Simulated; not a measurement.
# The indium atom (doublet): density functionals in def2-TZVPD

Aim: run the indium atom (doublet) with a set of functionals in one basis and compare levels, spin and time.

The runs use an electronic-structure code, Gaussian basis; def2-TZVPD, all electrons in the functionals, frozen cores in the correlation of double hybrids and RPA.

Plan: SPW92, PBE, BLYP, revPBE, r2SCAN, B97M-V, PBE0, B3LYP, r2SCANh, r2SCAN0, BHLYP, CAM-B3LYP, wB97X-V, wB97M-V, HSE06, B2PLYP, PBE-QIDH, RPA-PBE.

### 1 The atom

A free atom, in its lowest state of this spin that the program finds. No spin-orbit coupling is included. Elements past krypton take def2 core potentials.

1 atom, charge 0, spin multiplicity 2.

No dispersion term is added; B97M-V, wB97X-V, wB97M-V hold VV10 nonlocal correlation. B3LYP takes the VWN-RPA correlation. HSE06 is the plane-wave form.

### 2 SPW92 (unrestricted)

in.yaml

```yaml
crystal:
  periodic: [false, false, false]
  atoms:
    - {symbol: In, position_ang: [0.000000, 0.000000, 0.000000]}
basis:
  gaussian: {orbitals: def2-TZVPD}
magnetization: {spin_polarized: true, initial_magnetization: 1}
hamiltonian: {xc: {name: SPW92}}
```

Started as:

```bash
$ dft run in.yaml --threads 1 --pin off --events-out ev --progress --plain --max-ram 2393MiB
```

Output:

```text
Functional definition: SPW92
  name "SPW92"
  cite "Dirac, Proc. Camb. Phil. Soc. 26, 376 (1930) doi:10.1017/S0305004100016108"
  cite "Slater, Phys. Rev. 81, 385 (1951) doi:10.1103/PhysRev.81.385"
  cite "Perdew & Wang, Phys. Rev. B 45, 13244 (1992) doi:10.1103/PhysRevB.45.13244"
  exchange = slater_x
  correlation = pw_c
422 factors; their error is unknown
mean field evaluation 1: about -5164.3076 eV, gradient 6.3e0 eV
mean field evaluation 2: about -5164.2883 eV, gradient 6.4e0 eV
mean field evaluation 4: about -5164.4151 eV, gradient 1.5e0 eV
mean field evaluation 8: about -5164.4291 eV, gradient 5.8e-1 eV
mean field evaluation 16: about -5164.4291 eV, gradient 8.5e-3 eV
mean field evaluation 32: about -5164.4310 eV, gradient 4.4e-2 eV
mean field -5164.42907731 eV, -189.7892680152 hartree, gradient 2.6e-5 eV, S^2 0.750757; 3 other end points of the search recorded, 0 dependent functions left out
reference -5164.42910382 eV, -189.7892689895 hartree; 11, 10 occupied and 45, 46 virtual orbitals, 422 factors
Total energy: -5164.42910382 eV, -189.7892689895 hartree
```

Wall time 0.54 s (1 thread of Intel Xeon 6975P-C, shared host).

From the report: ⟨S²⟩ of the determinant 0.751 (pure doublet: 0.75).

### 3 PBE (unrestricted)

in.yaml: that of step 2 with these lines changed.

```diff
@@ -7,2 +7,3 @@
 magnetization: {spin_polarized: true, initial_magnetization: 1}
-hamiltonian: {xc: {name: SPW92}}
+hamiltonian: {xc: {name: PBE}}
+output: {orbitals: {seedname: orbitals}}
```

Same command.

Output:

```text
Functional definition: PBE
  name "PBE"
  cite "Perdew, Burke & Ernzerhof, Phys. Rev. Lett. 77, 3865 (1996) doi:10.1103/PhysRevLett.77.3865"
  parent pbe
  parameter kappa = 0.804
  parameter beta = 0.06672455060314922
  exchange = pbe_x(kappa = kappa, mu = beta*pi^2/3)
  correlation = pbe_c(beta = beta)
422 factors; their error is unknown
mean field evaluation 1: about -5173.2964 eV, gradient 3.6e0 eV
mean field evaluation 2: about -5173.3496 eV, gradient 2.2e0 eV
mean field evaluation 4: about -5173.3613 eV, gradient 6.8e-2 eV
mean field evaluation 8: about -5173.3589 eV, gradient 5.0e-4 eV
mean field evaluation 16: about -5173.3589 eV, gradient 7.4e-4 eV
mean field -5173.35889027 eV, -190.1174325887 hartree, gradient 4.6e-5 eV, S^2 0.751790; 1 other end points of the search recorded, 0 dependent functions left out
reference -5173.35892337 eV, -190.1174338053 hartree; 11, 10 occupied and 45, 46 virtual orbitals, 422 factors
Total energy: -5173.35892337 eV, -190.1174338053 hartree
```

Run time: 0.66 s. Hardware: 1 thread of Intel Xeon 6975P-C, shared host.

From the report: ⟨S²⟩ of the determinant 0.752 (pure doublet: 0.75).

### 4 BLYP (unrestricted)

in.yaml: that of step 3 with these lines changed.

```diff
@@ -7,3 +7,2 @@
 magnetization: {spin_polarized: true, initial_magnetization: 1}
-hamiltonian: {xc: {name: PBE}}
-output: {orbitals: {seedname: orbitals}}
+hamiltonian: {xc: {name: BLYP}}
```

The command is unchanged.

Output:

```text
Functional definition: BLYP
  name "BLYP"
  cite "Becke, Phys. Rev. A 38, 3098 (1988) doi:10.1103/PhysRevA.38.3098"
  cite "Lee, Yang & Parr, Phys. Rev. B 37, 785 (1988) doi:10.1103/PhysRevB.37.785"
  parameter beta = 0.0042
  parameter a = 0.04918
  parameter b = 0.132
  parameter c = 0.2533
  parameter d = 0.349
  exchange = b88_x(beta = beta)
  correlation = lyp_c(a = a, b = b, c = c, d = d)
422 factors; their error is unknown
mean field evaluation 1: about -5172.2943 eV, gradient 3.9e0 eV
mean field evaluation 2: about -5172.3544 eV, gradient 2.6e0 eV
mean field evaluation 4: about -5172.3709 eV, gradient 6.0e-2 eV
mean field evaluation 8: about -5172.3686 eV, gradient 4.7e-4 eV
mean field evaluation 16: about -5172.3686 eV, gradient 8.8e-4 eV
mean field -5172.36859219 eV, -190.0810398058 hartree, gradient 4.9e-5 eV, S^2 0.751189; 1 other end points of the search recorded, 0 dependent functions left out
reference -5172.36880435 eV, -190.0810476025 hartree; 11, 10 occupied and 45, 46 virtual orbitals, 422 factors
Total energy: -5172.36880435 eV, -190.0810476025 hartree
```

Wall time 0.66 s (1 thread of Intel Xeon 6975P-C, shared host).

From the report: ⟨S²⟩ of the determinant 0.751 (pure doublet: 0.75).

### 5 revPBE (unrestricted)

in.yaml: that of step 4 with these lines changed.

```diff
@@ -7,2 +7,2 @@
 magnetization: {spin_polarized: true, initial_magnetization: 1}
-hamiltonian: {xc: {name: BLYP}}
+hamiltonian: {xc: {name: revPBE}}
```

Launched as before.

Output:

```text
Functional definition: revPBE
  name "revPBE"
  cite "Zhang & Yang, Phys. Rev. Lett. 80, 890 (1998) doi:10.1103/PhysRevLett.80.890"
  cite "Perdew, Burke & Ernzerhof, Phys. Rev. Lett. 77, 3865 (1996) doi:10.1103/PhysRevLett.77.3865"
  parameter kappa = 1.245
  parameter beta = 0.06672455060314922
  exchange = pbe_x(kappa = kappa, mu = beta*pi^2/3)
  correlation = pbe_c(beta = beta)
422 factors; their error is unknown
mean field evaluation 1: about -5174.7505 eV, gradient 3.2e0 eV
mean field evaluation 2: about -5174.8048 eV, gradient 1.6e0 eV
mean field evaluation 4: about -5174.8113 eV, gradient 8.6e-2 eV
mean field evaluation 8: about -5174.8088 eV, gradient 5.6e-4 eV
mean field evaluation 16: about -5174.8088 eV, gradient 6.5e-4 eV
mean field -5174.80883255 eV, -190.1707169850 hartree, gradient 5.1e-5 eV, S^2 0.752249; 1 other end points of the search recorded, 0 dependent functions left out
reference -5174.80887348 eV, -190.1707184889 hartree; 11, 10 occupied and 45, 46 virtual orbitals, 422 factors
Total energy: -5174.80887348 eV, -190.1707184889 hartree
```

It took 0.66 s on 1 thread of Intel Xeon 6975P-C, shared host.

From the report: ⟨S²⟩ of the determinant 0.752 (pure doublet: 0.75).

### 6 r2SCAN (unrestricted)

in.yaml: that of step 5 with these lines changed.

```diff
@@ -7,2 +7,2 @@
 magnetization: {spin_polarized: true, initial_magnetization: 1}
-hamiltonian: {xc: {name: revPBE}}
+hamiltonian: {xc: {name: r2SCAN}}
```

Launched as before.

Output:

```text
Functional definition: r2SCAN
  name "r2SCAN"
  cite "Furness, Kaplan, Ning, Perdew & Sun, J. Phys. Chem. Lett. 11, 8208 (2020) doi:10.1021/acs.jpclett.0c02405"
  cite "Furness, Kaplan, Ning, Perdew & Sun, J. Phys. Chem. Lett. 11, 9248 (2020) doi:10.1021/acs.jpclett.0c03077"
  parent r2scan
  parameter k0 = 0.174
  parameter k1 = 0.065
  parameter a1 = 4.9479
  exchange = r2scan_x(k0 = k0, k1 = k1, a1 = a1)
  correlation = r2scan_c
422 factors; their error is unknown
mean field evaluation 1: about -5175.0433 eV, gradient 2.5e0 eV
mean field evaluation 2: about -5175.1035 eV, gradient 4.6e-1 eV
mean field evaluation 4: about -5175.1041 eV, gradient 9.9e-2 eV
mean field evaluation 8: about -5175.1042 eV, gradient 8.3e-4 eV
mean field evaluation 16: about -5175.1042 eV, gradient 7.7e-4 eV
mean field -5175.10423638 eV, -190.1815728754 hartree, gradient 5.7e-5 eV, S^2 0.755334; 1 other end points of the search recorded, 0 dependent functions left out
reference -5175.10425668 eV, -190.1815736215 hartree; 11, 10 occupied and 45, 46 virtual orbitals, 422 factors
Total energy: -5175.10425668 eV, -190.1815736215 hartree
```

Wall time 1.5 s (1 thread of Intel Xeon 6975P-C, shared host).

From the report: ⟨S²⟩ of the determinant 0.755 (pure doublet: 0.75).

### 7 B97M-V (unrestricted)

in.yaml: that of step 6 with these lines changed.

```diff
@@ -7,2 +7,2 @@
 magnetization: {spin_polarized: true, initial_magnetization: 1}
-hamiltonian: {xc: {name: r2SCAN}}
+hamiltonian: {xc: {name: B97M-V}}
```

Same command.

Output:

```text
Functional definition: B97M-V
  name "B97M-V"
  cite "Mardirossian & Head-Gordon, J. Chem. Phys. 142, 074111 (2015) doi:10.1063/1.4907719"
  cite "Becke, J. Chem. Phys. 107, 8554 (1997) doi:10.1063/1.475007"
  cite "Vydrov & Van Voorhis, J. Chem. Phys. 133, 244103 (2010) doi:10.1063/1.3521275"
  # Of w^i u^j: cxij and so on, Table III.
  parameter cx00 = 1.000
  parameter cx01 = 1.308
  parameter cx02 = 1.901
  parameter cx10 = 0.416
  parameter cx11 = 3.070
  parameter css00 = 1.000
  parameter css02 = -1.855
  parameter css10 = -5.668
  parameter css32 = -20.497
  parameter css42 = -20.364
  parameter cos00 = 1.000
  parameter cos01 = 1.573
  parameter cos03 = -6.298
  parameter cos10 = 2.535
  parameter cos32 = -6.427
  parameter b = 6.0
  parameter c = 0.01
  gx(w, u) = cx00 + cx01*u + cx02*u^2 + (cx10 + cx11*u)*w
  gss(w, u) = css00 + css02*u^2 + css10*w + (css32*w^3 + css42*w^4)*u^2
  gos(w, u) = cos00 + cos01*u + cos03*u^3 + cos10*w + cos32*w^3*u^2
  exchange = spin_sum(e_x_unif_s*gx(b97_w, b97_u_x))
  correlation = spin_sum(e_c_pw_mod_same_spin*gss(b97_w, b97_u_same))
      + integral(e_c_pw_mod_opposite_spin*gos(b97_w_opposite, b97_u_opposite)) + vv10(b, c)
422 factors; their error is unknown
mean field evaluation 1: about -5173.1522 eV, gradient 2.2e0 eV
mean field evaluation 2: about -5173.1889 eV, gradient 3.1e-1 eV
mean field evaluation 4: about -5173.1899 eV, gradient 7.9e-2 eV
mean field evaluation 8: about -5173.1876 eV, gradient 4.8e-4 eV
mean field evaluation 16: about -5173.1876 eV, gradient 3.2e-5 eV
mean field -5173.18760451 eV, -190.1111379533 hartree, gradient 5.7e-6 eV, S^2 0.751264; 1 other end points of the search recorded, 0 dependent functions left out
reference -5173.18765262 eV, -190.1111397213 hartree; 11, 10 occupied and 45, 46 virtual orbitals, 422 factors
Total energy: -5173.18765262 eV, -190.1111397213 hartree
```

Wall time 2.4 s (1 thread of Intel Xeon 6975P-C, shared host).

From the report: ⟨S²⟩ of the determinant 0.751 (pure doublet: 0.75).

### 8 PBE0 (unrestricted)

in.yaml: that of step 7 with these lines changed.

```diff
@@ -7,2 +7,3 @@
 magnetization: {spin_polarized: true, initial_magnetization: 1}
-hamiltonian: {xc: {name: B97M-V}}
+hamiltonian: {xc: {name: PBE0}}
+output: {orbitals: {seedname: orbitals}}
```

The command is unchanged.

Output:

```text
Functional definition: PBE0
  name "PBE0"
  cite "Adamo & Barone, J. Chem. Phys. 110, 6158 (1999) doi:10.1063/1.478522"
  cite "Perdew, Burke & Ernzerhof, Phys. Rev. Lett. 77, 3865 (1996) doi:10.1103/PhysRevLett.77.3865"
  parent pbe
  parameter a = 0.25
  parameter kappa = 0.804
  parameter beta = 0.06672455060314922
  exchange = (1 - a)*pbe_x(kappa = kappa, mu = beta*pi^2/3) + a*exact_x
  correlation = pbe_c(beta = beta)
476 factors; their error is unknown
mean field evaluation 1: about -5173.1790 eV, gradient 2.3e0 eV
mean field evaluation 2: about -5173.2128 eV, gradient 5.9e-1 eV
mean field evaluation 4: about -5173.2146 eV, gradient 5.8e-2 eV
mean field evaluation 8: about -5173.2664 eV, gradient 1.5e-3 eV
mean field evaluation 16: about -5173.2664 eV, gradient 2.4e-4 eV
mean field -5173.26635975 eV, -190.1140321549 hartree, gradient 1.4e-5 eV, S^2 0.753253; 1 other end points of the search recorded, 0 dependent functions left out
reference -5173.26638492 eV, -190.1140330799 hartree; 11, 10 occupied and 45, 46 virtual orbitals, 476 factors
Total energy: -5173.26638492 eV, -190.1140330799 hartree
```

Wall time 0.81 s (1 thread of Intel Xeon 6975P-C, shared host).

From the report: ⟨S²⟩ of the determinant 0.753 (pure doublet: 0.75).

### 9 B3LYP (unrestricted)

in.yaml: that of step 8 with these lines changed.

```diff
@@ -7,3 +7,2 @@
 magnetization: {spin_polarized: true, initial_magnetization: 1}
-hamiltonian: {xc: {name: PBE0}}
-output: {orbitals: {seedname: orbitals}}
+hamiltonian: {xc: {name: B3LYP}}
```

Same command.

Output:

```text
Functional definition: B3LYP
  name "B3LYP"
  cite "Stephens, Devlin, Chabalowski & Frisch, J. Phys. Chem. 98, 11623 (1994) doi:10.1021/j100096a001"
  cite "Becke, Phys. Rev. A 38, 3098 (1988) doi:10.1103/PhysRevA.38.3098"
  cite "Lee, Yang & Parr, Phys. Rev. B 37, 785 (1988) doi:10.1103/PhysRevB.37.785"
  cite "Vosko, Wilk & Nusair, Can. J. Phys. 58, 1200 (1980) doi:10.1139/p80-159"
  parameter a0 = 0.2
  parameter ax = 0.72
  parameter ac = 0.81
  exchange = (1 - a0 - ax)*slater_x + ax*b88_x + a0*exact_x
  correlation = (1 - ac)*vwn_rpa_c + ac*lyp_c
454 factors; their error is unknown
mean field evaluation 1: about -5175.1677 eV, gradient 2.6e0 eV
mean field evaluation 2: about -5175.2001 eV, gradient 1.0e0 eV
mean field evaluation 4: about -5175.2028 eV, gradient 4.7e-2 eV
mean field evaluation 8: about -5175.2438 eV, gradient 8.9e-4 eV
mean field evaluation 16: about -5175.2438 eV, gradient 1.1e-4 eV
mean field -5175.24378622 eV, -190.1867012375 hartree, gradient 7.0e-6 eV, S^2 0.751976; 1 other end points of the search recorded, 0 dependent functions left out
reference -5175.24394644 eV, -190.1867071254 hartree; 11, 10 occupied and 45, 46 virtual orbitals, 454 factors
Total energy: -5175.24394644 eV, -190.1867071254 hartree
```

Wall time 0.87 s (1 thread of Intel Xeon 6975P-C, shared host).

From the report: ⟨S²⟩ of the determinant 0.752 (pure doublet: 0.75).

### 10 r2SCANh (unrestricted)

in.yaml: that of step 9 with these lines changed.

```diff
@@ -7,2 +7,2 @@
 magnetization: {spin_polarized: true, initial_magnetization: 1}
-hamiltonian: {xc: {name: B3LYP}}
+hamiltonian: {xc: {name: r2SCANh}}
```

Launched as before.

Output:

```text
Functional definition: r2SCANh
  name "r2SCANh"
  cite "Bursch, Neugebauer, Ehlert & Grimme, J. Chem. Phys. 156, 134105 (2022) doi:10.1063/5.0086040"
  cite "Furness, Kaplan, Ning, Perdew & Sun, J. Phys. Chem. Lett. 11, 8208 (2020) doi:10.1021/acs.jpclett.0c02405"
  cite "Furness, Kaplan, Ning, Perdew & Sun, J. Phys. Chem. Lett. 11, 9248 (2020) doi:10.1021/acs.jpclett.0c03077"
  parent r2scan
  parameter a = 0.1
  parameter k0 = 0.174
  parameter k1 = 0.065
  parameter a1 = 4.9479
  exchange = (1 - a)*r2scan_x(k0 = k0, k1 = k1, a1 = a1) + a*exact_x
  correlation = r2scan_c
422 factors; their error is unknown
mean field evaluation 1: about -5174.6691 eV, gradient 2.3e0 eV
mean field evaluation 2: about -5174.7207 eV, gradient 3.6e-1 eV
mean field evaluation 4: about -5174.7224 eV, gradient 9.5e-2 eV
mean field evaluation 8: about -5174.7429 eV, gradient 1.0e-3 eV
mean field evaluation 16: about -5174.7429 eV, gradient 1.7e-4 eV
mean field evaluation 32: about -5174.7429 eV, gradient 6.2e-6 eV
mean field -5174.74293474 eV, -190.1682952849 hartree, gradient 7.0e-6 eV, S^2 0.755584; 3 other end points of the search recorded, 0 dependent functions left out
reference -5174.74295308 eV, -190.1682959590 hartree; 11, 10 occupied and 45, 46 virtual orbitals, 422 factors
Total energy: -5174.74295308 eV, -190.1682959590 hartree
```

It took 2.2 s on 1 thread of Intel Xeon 6975P-C, shared host.

From the report: ⟨S²⟩ of the determinant 0.756 (pure doublet: 0.75).

### 11 r2SCAN0 (unrestricted)

in.yaml: that of step 10 with these lines changed.

```diff
@@ -7,2 +7,2 @@
 magnetization: {spin_polarized: true, initial_magnetization: 1}
-hamiltonian: {xc: {name: r2SCANh}}
+hamiltonian: {xc: {name: r2SCAN0}}
```

Same command.

Output:

```text
Functional definition: r2SCAN0
  name "r2SCAN0"
  cite "Bursch, Neugebauer, Ehlert & Grimme, J. Chem. Phys. 156, 134105 (2022) doi:10.1063/5.0086040"
  cite "Furness, Kaplan, Ning, Perdew & Sun, J. Phys. Chem. Lett. 11, 8208 (2020) doi:10.1021/acs.jpclett.0c02405"
  cite "Furness, Kaplan, Ning, Perdew & Sun, J. Phys. Chem. Lett. 11, 9248 (2020) doi:10.1021/acs.jpclett.0c03077"
  parent r2scan
  parameter a = 0.25
  parameter k0 = 0.174
  parameter k1 = 0.065
  parameter a1 = 4.9479
  exchange = (1 - a)*r2scan_x(k0 = k0, k1 = k1, a1 = a1) + a*exact_x
  correlation = r2scan_c
476 factors; their error is unknown
mean field evaluation 1: about -5174.1065 eV, gradient 2.2e0 eV
mean field evaluation 2: about -5174.1546 eV, gradient 4.2e-1 eV
mean field evaluation 4: about -5174.1574 eV, gradient 7.4e-2 eV
mean field evaluation 8: about -5174.2105 eV, gradient 1.6e-3 eV
mean field -5174.21054782 eV, -190.1487304265 hartree, gradient 2.9e-5 eV, S^2 0.755982; 0 other end points of the search recorded, 0 dependent functions left out
reference -5174.21056322 eV, -190.1487309926 hartree; 11, 10 occupied and 45, 46 virtual orbitals, 476 factors
Total energy: -5174.21056322 eV, -190.1487309926 hartree
```

Run time: 1.1 s. Hardware: 1 thread of Intel Xeon 6975P-C, shared host.

From the report: ⟨S²⟩ of the determinant 0.756 (pure doublet: 0.75).

### 12 BHLYP (unrestricted)

in.yaml: that of step 11 with these lines changed.

```diff
@@ -7,2 +7,2 @@
 magnetization: {spin_polarized: true, initial_magnetization: 1}
-hamiltonian: {xc: {name: r2SCAN0}}
+hamiltonian: {xc: {name: BHLYP}}
```

Launched as before.

Output:

```text
Functional definition: BHLYP
  name "BHLYP"
  cite "Becke, J. Chem. Phys. 98, 1372 (1993) doi:10.1063/1.464304"
  cite "Becke, Phys. Rev. A 38, 3098 (1988) doi:10.1103/PhysRevA.38.3098"
  cite "Lee, Yang & Parr, Phys. Rev. B 37, 785 (1988) doi:10.1103/PhysRevB.37.785"
  parameter a = 0.5
  exchange = (1 - a)*b88_x + a*exact_x
  correlation = lyp_c
528 factors; their error is unknown
mean field evaluation 1: about -5171.0996 eV, gradient 2.0e0 eV
mean field evaluation 2: about -5171.1439 eV, gradient 4.2e-1 eV
mean field evaluation 4: about -5171.1479 eV, gradient 4.8e-2 eV
mean field evaluation 8: about -5171.2532 eV, gradient 2.0e-3 eV
mean field -5171.25319400 eV, -190.0400496781 hartree, gradient 2.9e-5 eV, S^2 0.753661; 0 other end points of the search recorded, 0 dependent functions left out
reference -5171.25330147 eV, -190.0400536275 hartree; 11, 10 occupied and 45, 46 virtual orbitals, 528 factors
Total energy: -5171.25330147 eV, -190.0400536275 hartree
```

It took 0.51 s on 1 thread of Intel Xeon 6975P-C, shared host.

From the report: ⟨S²⟩ of the determinant 0.754 (pure doublet: 0.75).

### 13 CAM-B3LYP (unrestricted)

in.yaml: that of step 12 with these lines changed.

```diff
@@ -7,2 +7,2 @@
 magnetization: {spin_polarized: true, initial_magnetization: 1}
-hamiltonian: {xc: {name: BHLYP}}
+hamiltonian: {xc: {name: CAM-B3LYP}}
```

The command is unchanged.

Output:

```text
Functional definition: CAM-B3LYP
  name "CAM-B3LYP"
  cite "Yanai, Tew & Handy, Chem. Phys. Lett. 393, 51 (2004) doi:10.1016/j.cplett.2004.06.011"
  cite "Iikura, Tsuneda, Yanai & Hirao, J. Chem. Phys. 115, 3540 (2001) doi:10.1063/1.1383587"
  cite "Becke, Phys. Rev. A 38, 3098 (1988) doi:10.1103/PhysRevA.38.3098"
  cite "Lee, Yang & Parr, Phys. Rev. B 37, 785 (1988) doi:10.1103/PhysRevB.37.785"
  cite "Vosko, Wilk & Nusair, Can. J. Phys. 58, 1200 (1980) doi:10.1139/p80-159"
  parameter alpha = 0.19
  parameter beta = 0.46
  parameter omega = 0.33/bohr
  parameter ac = 0.81
  # Exact exchange under (alpha + beta erf(omega r))/r, Becke's under what is left of 1/r.
  exchange = (1 - alpha - beta)*b88_x + beta*b88_x_sr(omega) + alpha*exact_x + beta*exact_x_lr(omega)
  correlation = (1 - ac)*vwn5_c + ac*lyp_c
454 factors; their error is unknown
112 factors; integrals over basis functions are off by at most 6.5e-5 eV
mean field evaluation 1: about -5172.5940 eV, gradient 2.5e0 eV
mean field evaluation 2: about -5172.6397 eV, gradient 1.1e0 eV
mean field evaluation 4: about -5172.6465 eV, gradient 5.8e-2 eV
mean field evaluation 8: about -5172.6851 eV, gradient 1.4e-3 eV
mean field -5172.68514854 eV, -190.0926730369 hartree, gradient 2.1e-5 eV, S^2 0.753189; 0 other end points of the search recorded, 0 dependent functions left out
reference -5172.68522531 eV, -190.0926758583 hartree; 11, 10 occupied and 45, 46 virtual orbitals, 454 factors
Total energy: -5172.68522531 eV, -190.0926758583 hartree
```

It took 2.1 s on 1 thread of Intel Xeon 6975P-C, shared host.

From the report: ⟨S²⟩ of the determinant 0.753 (pure doublet: 0.75).

### 14 wB97X-V (unrestricted)

in.yaml: that of step 13 with these lines changed.

```diff
@@ -7,2 +7,2 @@
 magnetization: {spin_polarized: true, initial_magnetization: 1}
-hamiltonian: {xc: {name: CAM-B3LYP}}
+hamiltonian: {xc: {name: wB97X-V}}
```

The command is unchanged.

Output:

```text
Functional definition: wB97X-V
  name "wB97X-V"
  cite "Mardirossian & Head-Gordon, Phys. Chem. Chem. Phys. 16, 9904 (2014) doi:10.1039/C3CP54374A"
  cite "Becke, J. Chem. Phys. 107, 8554 (1997) doi:10.1063/1.475007"
  cite "Vydrov & Van Voorhis, J. Chem. Phys. 133, 244103 (2010) doi:10.1063/1.3521275"
  parameter omega = 0.3/bohr
  parameter cx = 0.167
  parameter cx1 = 0.603
  parameter cx2 = 1.194
  parameter css0 = 0.556
  parameter css1 = -0.257
  parameter cos0 = 1.219
  parameter cos1 = -1.850
  parameter b = 6.0
  parameter c = 0.01
  exchange = spin_sum(e_x_unif_sr(omega)*poly(b97_u_x, 1 - cx, cx1, cx2)) + cx*exact_x_sr(omega) + exact_x_lr(omega)
  correlation = spin_sum(e_c_pw_same_spin*poly(b97_u_same, css0, css1))
      + integral(e_c_pw_opposite_spin*poly(b97_u_opposite, cos0, cos1)) + vv10(b, c)
454 factors; their error is unknown
105 factors; integrals over basis functions are off by at most 1.2e-4 eV
mean field evaluation 1: about -5172.3458 eV, gradient 2.4e0 eV
mean field evaluation 2: about -5172.4305 eV, gradient 9.6e-1 eV
mean field evaluation 4: about -5172.4473 eV, gradient 9.1e-2 eV
mean field evaluation 8: about -5172.4808 eV, gradient 6.2e-3 eV
mean field -5172.48079424 eV, -190.0851631547 hartree, gradient 1.4e-5 eV, S^2 0.753854; 0 other end points of the search recorded, 0 dependent functions left out
reference -5172.48079585 eV, -190.0851632139 hartree; 11, 10 occupied and 45, 46 virtual orbitals, 454 factors
Total energy: -5172.48079585 eV, -190.0851632139 hartree
```

Wall time 2.6 s (1 thread of Intel Xeon 6975P-C, shared host).

From the report: ⟨S²⟩ of the determinant 0.754 (pure doublet: 0.75).

(Part 1 of 2 ends here.)
